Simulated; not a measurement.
# HfN: energy landscapes, part 3 of 3

The task, for HfN: disturb the structure and relax it again and break the symmetry and see whether a relaxation comes back.

DFT PBEsol, scalar-relativistic, plane waves, PAW. The steps go on from the part before.

## 6. Breaking the symmetry

All N atoms moved 0.04 Å in one direction. Displacements in the unstrained cell, with the mean shift removed:

```
atom  ux (Å)  uy (Å)  uz (Å)
 Hf1   0.016  -0.012  -0.003
  N2  -0.016   0.012   0.003
```

## 7. Single point of the disturbed structure

File input.yaml:

```yaml
crystal:
  lattice:
    - [0.0, 2.2507757578, 2.2507757578]
    - [2.2507757578, 0.0, 2.2507757578]
    - [2.2507757578, 2.2507757578, 0.0]
  atoms:
    - { symbol: Hf, position: [-0.0068904981, 0.0053467062, 0.0016938536] }
    - { symbol: "N", position: [0.5068904981, 0.4946532938, 0.4983061464] }
basis:
  ecutwfc: 420
kpoints:
  mp_grid: { grid: [14, 14, 14] }
hamiltonian:
  xc: pbesol
scf:
  occupations: { method: gaussian, width: 0.15 }
output:
  forces: true
  stress: true
  eigenvalues: true
```

Command:

```bash
$ dft run input.yaml --threads 1 --pin off --max-ram 2560MiB --backend cpu --events-out ev --progress --plain --runs-dir out
```

The program printed, cut to the lines that bear on the results:

```text
Warning: RAYON_NUM_THREADS=1 ignored (pool sized by the plan → 1); use --threads N
[...]
Pseudopotentials: kind: paw
Pseudopotential: Hf, paw, valence charge 26, recommended cutoff 420 eV (normal), Hf.paw
Pseudopotential: N, paw, valence charge 5, recommended cutoff 420 eV (normal), N.paw
Functional definition: PBEsol
[...]
Crystal: 2 atoms, lattice volume = 22.805 Å³
[...]
--- Stress (GPa, compression-positive) ---
        0.450845       0.060579       0.017713
        0.060579       0.268581      -0.012863
        0.017713      -0.012863       0.071203
  P = ⅓ Tr σ = 0.2635 GPa (2.635 kbar)
--- Band table (eV; the first three rows and the last of 1376) ---
  k-point 0: bands = ["-38.6596", "-7.0632", "-7.0619", "-7.0614", "6.4510", "11.3926", "11.3928", "11.3932", "11.4290", "11.5327", "11.5330", "11.5333", "21.0270", "21.0328", "21.0398", "23.5697", "23.5966", "23.6084", "25.8429", "25.9285"]
[...]
```

It took 68 s on 1 thread of Arm Neoverse V1, shared host; peak memory 0.88 GiB.

## 8. Relaxing from there

Edit input.yaml of step 7 so:

```diff
@@ -20 +20,6 @@
   eigenvalues: true
+relax:
+  adjacent_minimum: "off"
+  f_tol: 0.01
+  max_steps: 80
+  cell: { stress_tol: 0.1 }
```

Command:

```bash
$ dft run input.yaml --threads 1 --pin off --max-ram 2560MiB --backend cpu --events-out ev --progress --plain --runs-dir out
```

The program printed, cut to the lines that bear on the results:

```text
Warning: RAYON_NUM_THREADS=1 ignored (pool sized by the plan → 1); use --threads N
[...]
[... 4 set-up lines as earlier in the session ...]
[...]
Crystal: 2 atoms, lattice volume = 22.805 Å³
[...]
  cell:  # Å, volume = 22.8084 Å³
    - [-1.5948068357080478e-5, 2.2508940499575467, 2.2508972415832216]
    - [2.2508858483687395, -1.026459415914617e-5, 2.2508915581090236]
    - [2.250876714556888, 2.2508792326714975, -1.130782308179183e-6]
  atoms:
    - { symbol: Hf, position: [-4.978179594985513e-7, 3.744578425162064e-7, 1.1414878243627398e-7] }
    - { symbol: N, position: [0.5000004978179595, 0.49999962554215716, 0.4999998858512175] }
```

Run time: 5.7 min. Hardware: 1 thread of Arm Neoverse V1, shared host; peak memory 0.96 GiB.

The steps of the relaxation:

| step | E - E(step 1) (eV/cell) | largest force component (eV/Å) | pressure (GPa) | volume (Å³) |
| --- | --- | --- | --- | --- |
| 1 | 0.0000 | 0.3834 | 0.26 | 22.80 |
| 2 | -0.0088 | 0.1136 | 0.07 | 22.80 |
| 3 | -0.0097 | 0.0009 | 0.08 | 22.80 |
| 4 | -0.0097 | 0.0000 | 0.00 | 22.81 |
| 5 | -0.0097 | 0.0000 | 0.00 | 22.81 |

Step 1 is the start. Step 5 repeats the geometry before it on a plane-wave basis chosen anew for that cell, so its energy need not be comparable with the rows above.

|  | before | after | change |
| --- | --- | --- | --- |
| a (Å) | 3.183 | 3.183 | 0.0 % |
| b (Å) | 3.183 | 3.183 | 0.0 % |
| c (Å) | 3.183 | 3.183 | 0.0 % |
| volume (Å³/atom) | 11.40 | 11.40 | 0.0 % |
| shortest distance (Å) | 2.219 | 2.251 | +1.4 % |
| space group (0.01 Å) | P1 | Fm-3m | changed |

## 9. Breaking the symmetry

All N atoms moved 0.2 Å in one direction. Displacements in the unstrained cell, with the mean shift removed:

```
atom  ux (Å)  uy (Å)  uz (Å)
 Hf1   0.037  -0.092   0.012
  N2  -0.037   0.092  -0.012
```

## 10. The disturbed cell, one point

File input.yaml:

```yaml
crystal:
  lattice:
    - [0.0, 2.2507757578, 2.2507757578]
    - [2.2507757578, 0.0, 2.2507757578]
    - [2.2507757578, 2.2507757578, 0.0]
  atoms:
    - { symbol: Hf, position: [-0.0259066622, 0.0314419822, -0.0149921022] }
    - { symbol: "N", position: [0.5259066622, 0.4685580178, 0.5149921022] }
basis:
  ecutwfc: 420
kpoints:
  mp_grid: { grid: [14, 14, 14] }
hamiltonian:
  xc: pbesol
scf:
  occupations: { method: gaussian, width: 0.15 }
output:
  forces: true
  stress: true
  eigenvalues: true
  write_density: true
  write_potential: true
  elf: true
  volumetric_format: npy
```

Command:

```bash
$ dft run input.yaml --threads 1 --pin off --max-ram 2560MiB --backend cpu --events-out ev --progress --plain --runs-dir out
```

The program printed, cut to the lines that bear on the results:

```text
Warning: RAYON_NUM_THREADS=1 ignored (pool sized by the plan → 1); use --threads N
[...]
[... 4 set-up lines as earlier in the session ...]
[...]
Crystal: 2 atoms, lattice volume = 22.805 Å³
[...]
--- Stress (GPa, compression-positive) ---
        2.141318       1.064161      -0.106081
        1.064160      13.940879       0.335663
       -0.106081       0.335663       0.275764
  P = ⅓ Tr σ = 5.4527 GPa (54.527 kbar)
--- Band table (eV; the first three rows and the last of 1376) ---
  k-point 0: bands = ["-38.6213", "-7.0795", "-7.0271", "-7.0207", "6.4378", "11.4328", "11.4369", "11.4431", "11.4711", "11.5709", "11.5776", "11.5811", "20.4247", "20.4850", "20.5744", "23.5931", "24.1750", "24.3052", "25.7471", "26.0748"]
[...]
```

Run time: 86 s. Hardware: 1 thread of Arm Neoverse V1, shared host; peak memory 0.86 GiB.

Density in a lattice plane of the grid's cell (edges 3.18 and 3.18 Å, at 0.031 of the third edge), which holds Hf.

Ten even steps from '0' (0.17 e/Å³) to '9' (32.43 e/Å³):
```
986421000000000000013579
776431000000000000012356
555421000000000000001134
233221000000000000000012
111110000000000000000000
000000000000000000000000
000000000000000000000000
000000000000000000000000
000000000000000000000000
000000000000000000000000
000000000000000000000000
000000000000000000000000
000000000000000000000000
000000000000000000000000
000000000000000000001100
100000000000000000112221
211000000000000001123443
532100000000000001134666
753210000000000000135788
975320000000000000124799
```
Columns run along the first of these edges and rows up along the second, over one cell in 24 and 20 even steps from the bottom left corner. Atoms in the plane (fractional): Hf at (0.97, 0.99).

ELF in the same plane.

Values, 12 rows by 12 columns:
```
0.80 0.83 0.80 0.56 0.21 0.15 0.21 0.17 0.17 0.45 0.76 0.83
0.83 0.84 0.80 0.61 0.25 0.15 0.25 0.28 0.19 0.20 0.49 0.75
0.69 0.76 0.72 0.53 0.24 0.14 0.27 0.39 0.34 0.18 0.19 0.44
0.29 0.41 0.43 0.32 0.17 0.14 0.25 0.39 0.43 0.34 0.20 0.17
0.13 0.15 0.17 0.15 0.13 0.14 0.22 0.33 0.39 0.39 0.30 0.18
0.17 0.14 0.13 0.14 0.16 0.17 0.19 0.22 0.24 0.27 0.26 0.22
0.15 0.16 0.19 0.22 0.24 0.21 0.17 0.14 0.14 0.15 0.15 0.15
0.15 0.12 0.17 0.24 0.28 0.23 0.15 0.13 0.19 0.27 0.28 0.23
0.43 0.21 0.12 0.17 0.25 0.22 0.14 0.17 0.37 0.58 0.65 0.59
0.76 0.55 0.26 0.12 0.17 0.19 0.13 0.19 0.48 0.75 0.82 0.81
0.83 0.78 0.54 0.20 0.13 0.16 0.13 0.16 0.45 0.78 0.84 0.82
0.78 0.83 0.75 0.40 0.14 0.15 0.16 0.13 0.31 0.71 0.84 0.80
```
Columns run along the first of these edges and rows up along the second, over one cell in 12 and 12 even steps from the bottom left corner. Atoms in the plane (fractional): Hf at (0.97, 0.99).

Both are smooth fields of the valence electrons: close to the nuclei they are not physical.

The highest ELF values outside the cores: 0.81 in the shell around N, 0.6 Å from N.

## 11. What came out

The summary covers parts 1 to 3. Changes of volume or cell count from the first structure of part 1.

| quantity | value |
| --- | --- |
| cost of the disturbance (symmetry broken, then relaxed, step 3) | 30.0 meV/atom |
| end of the relaxation, from the reference (symmetry broken, then relaxed, step 3) | -0.0 meV/atom |
| final space group (symmetry broken, then relaxed, step 3) | Fm-3m (tolerance 0.05 Å; reference Fm-3m) |
| volume change (symmetry broken, then relaxed, step 3) | +0.01 % |
| cost of the disturbance (test of stability by relaxation, step 6) | 4.8 meV/atom |
| end of the relaxation, from the reference (test of stability by relaxation, step 6) | -0.0 meV/atom |
| final space group (test of stability by relaxation, step 6) | Fm-3m (tolerance 0.05 Å; reference Fm-3m) |
| volume change (test of stability by relaxation, step 6) | +0.02 % |

What this shows: Symmetry broken, then relaxed, step 3: the relaxation returns to the undisturbed structure, within 1.5 meV/atom: a sign of a true local minimum against this disturbance. Test of stability by relaxation, step 6: it comes back to the reference (within 1.5 meV/atom), so the structure resists this disturbance. The runs treat Hf without spin-orbit coupling. The final runs have no spin polarisation, so no magnetic state was tried and one may lie lower.
